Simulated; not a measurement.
# The manganese atom (sextet): density functionals in def2-TZVPD, part 2 of 2

Gaussian basis; def2-TZVPD, all electrons in the functionals, frozen cores in the correlation of double hybrids and RPA. The steps go on from the part before.

## 14. wB97X-V (unrestricted)

The input, in.yaml:

```yaml
crystal:
  periodic: [false, false, false]
  atoms:
    - {symbol: Mn, position_ang: [0.000000, 0.000000, 0.000000]}
basis:
  gaussian: {orbitals: def2-TZVPD}
magnetization: {spin_polarized: true, initial_magnetization: 5}
hamiltonian: {xc: {name: wB97X-V}}
```

On the command line:

```
$ dft run in.yaml --threads 1 --pin off --events-out ev --progress --plain --max-ram 2393MiB
```

The program printed:

```text
Functional definition: wB97X-V
  name "wB97X-V"
  cite "Mardirossian & Head-Gordon, Phys. Chem. Chem. Phys. 16, 9904 (2014) doi:10.1039/C3CP54374A"
  cite "Becke, J. Chem. Phys. 107, 8554 (1997) doi:10.1063/1.475007"
  cite "Vydrov & Van Voorhis, J. Chem. Phys. 133, 244103 (2010) doi:10.1063/1.3521275"
  parameter omega = 0.3/bohr
  parameter cx = 0.167
  parameter cx1 = 0.603
  parameter cx2 = 1.194
  parameter css0 = 0.556
  parameter css1 = -0.257
  parameter cos0 = 1.219
  parameter cos1 = -1.850
  parameter b = 6.0
  parameter c = 0.01
  exchange = spin_sum(e_x_unif_sr(omega)*poly(b97_u_x, 1 - cx, cx1, cx2)) + cx*exact_x_sr(omega) + exact_x_lr(omega)
  correlation = spin_sum(e_c_pw_same_spin*poly(b97_u_same, css0, css1))
      + integral(e_c_pw_opposite_spin*poly(b97_u_opposite, cos0, cos1)) + vv10(b, c)
317 factors; integrals over basis functions are off by at most 9.5e-5 eV
75 factors; integrals over basis functions are off by at most 1.8e-4 eV
mean field evaluation 1: about -31309.3538 eV, gradient 4.5e1 eV
mean field evaluation 2: about -31291.8132 eV, gradient 9.8e1 eV
mean field evaluation 4: about -31313.9451 eV, gradient 1.5e0 eV
mean field evaluation 8: about -31313.9438 eV, gradient 3.3e-1 eV
mean field evaluation 16: about -31315.5033 eV, gradient 1.0e-2 eV
mean field -31315.50325746 eV, -1150.8235183012 hartree, gradient 1.7e-5 eV, S^2 8.756645; 2 other end points of the search recorded, 0 dependent functions left out
reference -31315.50325654 eV, -1150.8235182672 hartree; 15, 10 occupied and 33, 38 virtual orbitals, 317 factors
Total energy: -31315.50325654 eV, -1150.8235182672 hartree
```

Run time: 2.2 s. Hardware: 1 thread of AMD EPYC 9R45, shared host.

From the report: ⟨S²⟩ of the determinant 8.757 (pure sextet: 8.75).

## 15. wB97M-V (unrestricted)

Edit in.yaml of step 14 so:

```diff
@@ -7,2 +7,3 @@
 magnetization: {spin_polarized: true, initial_magnetization: 5}
-hamiltonian: {xc: {name: wB97X-V}}
+hamiltonian: {xc: {name: wB97M-V}}
+output: {orbitals: {seedname: orbitals}}
```

The command is unchanged.

The program printed:

```text
Functional definition: wB97M-V
  name "wB97M-V"
  cite "Mardirossian & Head-Gordon, J. Chem. Phys. 144, 214110 (2016) doi:10.1063/1.4952647"
  cite "Becke, J. Chem. Phys. 107, 8554 (1997) doi:10.1063/1.475007"
  cite "Vydrov & Van Voorhis, J. Chem. Phys. 133, 244103 (2010) doi:10.1063/1.3521275"
  # Of w^i u^j: cxij and so on, Table III.
  parameter omega = 0.3/bohr
  parameter cx = 0.15
  parameter cx01 = 1.007
  parameter cx10 = 0.259
  parameter css00 = 0.443
  parameter css04 = -1.437
  parameter css10 = -4.535
  parameter css20 = -3.390
  parameter css43 = 4.278
  parameter cos00 = 1.000
  parameter cos10 = 1.358
  parameter cos20 = 2.924
  parameter cos21 = -8.812
  parameter cos60 = -1.390
  parameter cos61 = 9.142
  parameter b = 6.0
  parameter c = 0.01
  gx(w, u) = 1 - cx + cx01*u + cx10*w
  gss(w, u) = css00 + css04*u^4 + css10*w + css20*w^2 + css43*w^4*u^3
  gos(w, u) = cos00 + cos10*w + (cos20 + cos21*u)*w^2 + (cos60 + cos61*u)*w^6
  exchange = spin_sum(e_x_unif_sr(omega)*gx(b97_w, b97_u_x)) + cx*exact_x_sr(omega) + exact_x_lr(omega)
  correlation = spin_sum(e_c_pw_mod_same_spin*gss(b97_w, b97_u_same))
      + integral(e_c_pw_mod_opposite_spin*gos(b97_w_opposite, b97_u_opposite)) + vv10(b, c)
317 factors; integrals over basis functions are off by at most 9.5e-5 eV
75 factors; integrals over basis functions are off by at most 1.8e-4 eV
mean field evaluation 1: about -31317.6360 eV, gradient 1.3e1 eV
mean field evaluation 2: about -31317.7295 eV, gradient 1.0e1 eV
mean field evaluation 4: about -31317.9225 eV, gradient 9.0e-2 eV
mean field evaluation 8: about -31317.9261 eV, gradient 1.6e-3 eV
mean field evaluation 16: about -31317.9261 eV, gradient 4.2e-5 eV
mean field -31317.92611717 eV, -1150.9125567533 hartree, gradient 4.2e-5 eV, S^2 8.754636; 0 other end points of the search recorded, 0 dependent functions left out
reference -31317.92614616 eV, -1150.9125578185 hartree; 15, 10 occupied and 33, 38 virtual orbitals, 317 factors
Total energy: -31317.92614616 eV, -1150.9125578185 hartree
```

Wall time 2 s (1 thread of AMD EPYC 9R45, shared host).

From the report: ⟨S²⟩ of the determinant 8.755 (pure sextet: 8.75).

## 16. HSE06 (unrestricted)

Edit in.yaml of step 15 so:

```diff
@@ -7,3 +7,2 @@
 magnetization: {spin_polarized: true, initial_magnetization: 5}
-hamiltonian: {xc: {name: wB97M-V}}
-output: {orbitals: {seedname: orbitals}}
+hamiltonian: {xc: {name: HSE06}}
```

The command is unchanged.

The program printed:

```text
Functional definition: HSE06
  name "HSE06"
  cite "Heyd, Scuseria & Ernzerhof, J. Chem. Phys. 118, 8207 (2003) doi:10.1063/1.1564060"
  cite "Krukau, Vydrov, Izmaylov & Scuseria, J. Chem. Phys. 125, 224106 (2006) doi:10.1063/1.2404663"
  cite "Heyd & Scuseria, J. Chem. Phys. 120, 7274 (2004) doi:10.1063/1.1668634"
  cite "Ernzerhof & Perdew, J. Chem. Phys. 109, 3313 (1998) doi:10.1063/1.476928"
  cite "Perdew, Burke & Ernzerhof, Phys. Rev. Lett. 77, 3865 (1996) doi:10.1103/PhysRevLett.77.3865"
  parent pbe
  parameter a = 0.25
  parameter omega = 0.11/bohr
  # The whole range is PBE's own exchange, as in plane waves. The composition of these papers is wPBEh.
  exchange = pbe_x - a*pbe_x_sr(omega) + a*exact_x_sr(omega)
  correlation = pbe_c
317 factors; integrals over basis functions are off by at most 9.5e-5 eV
35 factors; integrals over basis functions are off by at most 6.2e-5 eV
mean field evaluation 1: about -31306.6376 eV, gradient 4.9e1 eV
mean field evaluation 2: about -31161.8510 eV, gradient 1.7e2 eV
mean field evaluation 4: about -31309.4451 eV, gradient 3.7e1 eV
mean field evaluation 8: about -31313.6400 eV, gradient 1.2e-1 eV
mean field evaluation 16: about -31313.6460 eV, gradient 8.9e-5 eV
mean field -31313.64603348 eV, -1150.7552665787 hartree, gradient 5.8e-5 eV, S^2 8.760850; 2 other end points of the search recorded, 0 dependent functions left out
reference -31313.64605942 eV, -1150.7552675320 hartree; 15, 10 occupied and 33, 38 virtual orbitals, 317 factors
Total energy: -31313.64605942 eV, -1150.7552675320 hartree
```

It took 0.81 s on 1 thread of AMD EPYC 9R45, shared host.

From the report: ⟨S²⟩ of the determinant 8.761 (pure sextet: 8.75).

## 17. B2PLYP (unrestricted)

Edit in.yaml of step 16 so:

```diff
@@ -7,2 +7,3 @@
 magnetization: {spin_polarized: true, initial_magnetization: 5}
-hamiltonian: {xc: {name: HSE06}}
+hamiltonian: {xc: {name: B2PLYP}}
+correlation: {electrons: outside_noble_gas}
```

Same command.

The program printed:

```text
Functional definition: B2PLYP
  name "B2PLYP"
  cite "Grimme, J. Chem. Phys. 124, 034108 (2006) doi:10.1063/1.2148954"
  cite "Becke, Phys. Rev. A 38, 3098 (1988) doi:10.1103/PhysRevA.38.3098"
  cite "Lee, Yang & Parr, Phys. Rev. B 37, 785 (1988) doi:10.1103/PhysRevB.37.785"
  parameter a = 0.53
  parameter c = 0.27
  exchange = (1 - a)*b88_x + a*exact_x
  correlation = (1 - c)*lyp_c + c*(mp2_os + mp2_ss)
317 factors; integrals over basis functions are off by at most 9.5e-5 eV
mean field evaluation 1: about -31311.1287 eV, gradient 1.2e1 eV
mean field evaluation 2: about -31311.1461 eV, gradient 1.2e1 eV
mean field evaluation 4: about -31311.4129 eV, gradient 1.4e0 eV
mean field evaluation 8: about -31311.4181 eV, gradient 2.0e-3 eV
mean field evaluation 16: about -31311.4181 eV, gradient 9.1e-7 eV
mean field -31311.41806026 eV, -1150.6733900731 hartree, gradient 9.0e-7 eV, S^2 8.759292; 0 other end points of the search recorded, 0 dependent functions left out
9 core orbitals not correlated: weight in the atoms' cores, before any rotation towards them, 1.000 or more for the frozen orbitals, at most 0.000 for the correlated occupied ones
reference -31311.41815098 eV, -1150.6733934070 hartree; 6, 1 occupied and 33, 38 virtual orbitals, 317 factors
second order -3.31348221 eV of doubles, -0.00000000 eV of singles
Total energy: -31312.31279118 eV, -1150.7062708278 hartree
```

Run time: 0.57 s. Hardware: 1 thread of AMD EPYC 9R45, shared host.

From the report: ⟨S²⟩ of the determinant 8.759 (pure sextet: 8.75).

## 18. PBE-QIDH (unrestricted)

Edit in.yaml of step 17 so:

```diff
@@ -7,3 +7,3 @@
 magnetization: {spin_polarized: true, initial_magnetization: 5}
-hamiltonian: {xc: {name: B2PLYP}}
+hamiltonian: {xc: {name: PBE-QIDH}}
 correlation: {electrons: outside_noble_gas}
```

Same command.

The program printed:

```text
Functional definition: PBE-QIDH
  name "PBE-QIDH"
  cite "Brémond, Sancho-García, Pérez-Jiménez & Adamo, J. Chem. Phys. 141, 031101 (2014) doi:10.1063/1.4890314"
  cite "Perdew, Burke & Ernzerhof, Phys. Rev. Lett. 77, 3865 (1996) doi:10.1103/PhysRevLett.77.3865"
  parameter a = 3^(-1/3)
  parameter c = 1/3
  exchange = (1 - a)*pbe_x + a*exact_x
  correlation = (1 - c)*pbe_c + c*(mp2_os + mp2_ss)
317 factors; integrals over basis functions are off by at most 9.5e-5 eV
mean field evaluation 1: about -31306.1068 eV, gradient 1.1e1 eV
mean field evaluation 2: about -31306.1257 eV, gradient 1.0e1 eV
mean field evaluation 4: about -31306.3589 eV, gradient 1.6e0 eV
mean field evaluation 8: about -31306.3658 eV, gradient 2.3e-2 eV
mean field evaluation 16: about -31306.3658 eV, gradient 8.0e-6 eV
mean field -31306.36582567 eV, -1150.4877238766 hartree, gradient 8.0e-6 eV, S^2 8.763835; 2 other end points of the search recorded, 0 dependent functions left out
9 core orbitals not correlated: weight in the atoms' cores, before any rotation towards them, 1.000 or more for the frozen orbitals, at most 0.000 for the correlated occupied ones
reference -31306.36583316 eV, -1150.4877241517 hartree; 6, 1 occupied and 33, 38 virtual orbitals, 317 factors
second order -3.03094305 eV of doubles, -0.00000000 eV of singles
Total energy: -31307.37614751 eV, -1150.5248525192 hartree
```

Run time: 0.69 s. Hardware: 1 thread of AMD EPYC 9R45, shared host.

From the report: ⟨S²⟩ of the determinant 8.764 (pure sextet: 8.75).

## 19. RPA-PBE

The input, in.yaml:

```yaml
crystal:
  periodic: [false, false, false]
  atoms:
    - {symbol: Mn, position_ang: [0.000000, 0.000000, 0.000000]}
basis:
  gaussian: {orbitals: def2-TZVPD}
magnetization: {spin_polarized: true, initial_magnetization: 5}
hamiltonian: {xc: {name: PBE}}
correlation: {method: rpa, electrons: outside_noble_gas}
```

The command is unchanged.

The program printed:

```text
Functional definition: PBE
  name "PBE"
  cite "Perdew, Burke & Ernzerhof, Phys. Rev. Lett. 77, 3865 (1996) doi:10.1103/PhysRevLett.77.3865"
  parent pbe
  parameter kappa = 0.804
  parameter beta = 0.06672455060314922
  exchange = pbe_x(kappa = kappa, mu = beta*pi^2/3)
  correlation = pbe_c(beta = beta)
317 factors; integrals over basis functions are off by at most 9.5e-5 eV
mean field evaluation 1: about -31304.7366 eV, gradient 5.4e1 eV
mean field evaluation 2: about -31304.7364 eV, gradient 5.4e1 eV
mean field evaluation 4: about -31310.2759 eV, gradient 2.0e1 eV
mean field evaluation 8: about -31312.7770 eV, gradient 2.0e-1 eV
mean field evaluation 16: about -31312.7766 eV, gradient 1.2e-1 eV
mean field evaluation 32: about -31304.7366 eV, gradient 5.4e1 eV
mean field evaluation 64: about -31312.7771 eV, gradient 1.5e-2 eV
mean field evaluation 96: about -31312.7770 eV, gradient 3.1e-2 eV
mean field evaluation 128: about -31312.7754 eV, gradient 1.5e-1 eV
mean field evaluation 160: about -31312.7771 eV, gradient 1.4e-3 eV
mean field evaluation 192: about -31312.0342 eV, gradient 1.4e1 eV
mean field -31312.77713259 eV, -1150.7233350599 hartree, gradient 8.4e-7 eV, S^2 8.761513; 5 other end points of the search recorded, 0 dependent functions left out
9 core orbitals not correlated: weight in the atoms' cores, before any rotation towards them, 1.000 or more for the frozen orbitals, at most 0.000 for the correlated occupied ones
reference -31288.27687253 eV, -1149.8229671098 hartree; 6, 1 occupied and 33, 38 virtual orbitals, 317 factors
Total energy: -31293.80952472 eV, -1150.0262883274 hartree
```

Run time: 4.8 s. Hardware: 1 thread of AMD EPYC 9R45, shared host.

From the report: ⟨S²⟩ of the determinant 8.762 (pure sextet: 8.75).

## 20. Side by side

```csv
functional,energy (eV),⟨S²⟩,time
SPW92,-31254.7908,8.761,1.4 s
PBE,-31312.7772,8.762,6 s
BLYP,-31320.7428,8.758,3 s
revPBE,-31316.5669,8.764,5.5 s
r2SCAN,-31318.8597,8.781,4.6 s
B97M-V,-31312.4043,8.766,7 s
PBE0,-31313.8213,8.761,0.69 s
B3LYP,-31320.4900,8.757,0.69 s
r2SCANh,-31318.7307,8.779,1.6 s
r2SCAN0,-31318.5502,8.775,1.6 s
BHLYP,-31319.4628,8.756,0.54 s
CAM-B3LYP,-31321.3068,8.757,0.87 s
wB97X-V,-31315.5033,8.757,2.2 s
wB97M-V,-31317.9261,8.755,2 s
HSE06,-31313.6461,8.761,0.81 s
B2PLYP,-31312.3128,8.759,0.57 s
PBE-QIDH,-31307.3761,8.764,0.69 s
RPA-PBE,-31293.8095,8.762,4.8 s
```

Orbital levels of the runs that wrote orbitals: PBE HOMO -4.39, LUMO -3.94 eV; PBE0 HOMO -5.07, LUMO -1.32 eV; wB97M-V HOMO -7.02, LUMO 0.29 eV.

## 21. Results

This closing draws on all 2 parts.

```
                quantity                     value
spread of total energies                   66.5 eV
       quickest, slowest  BHLYP 0.54 s, B97M-V 7 s
```

Total energies of different functionals can't be ranked; only differences within one functional count. These atomic energies are the zero for atomisation energies at the same level.
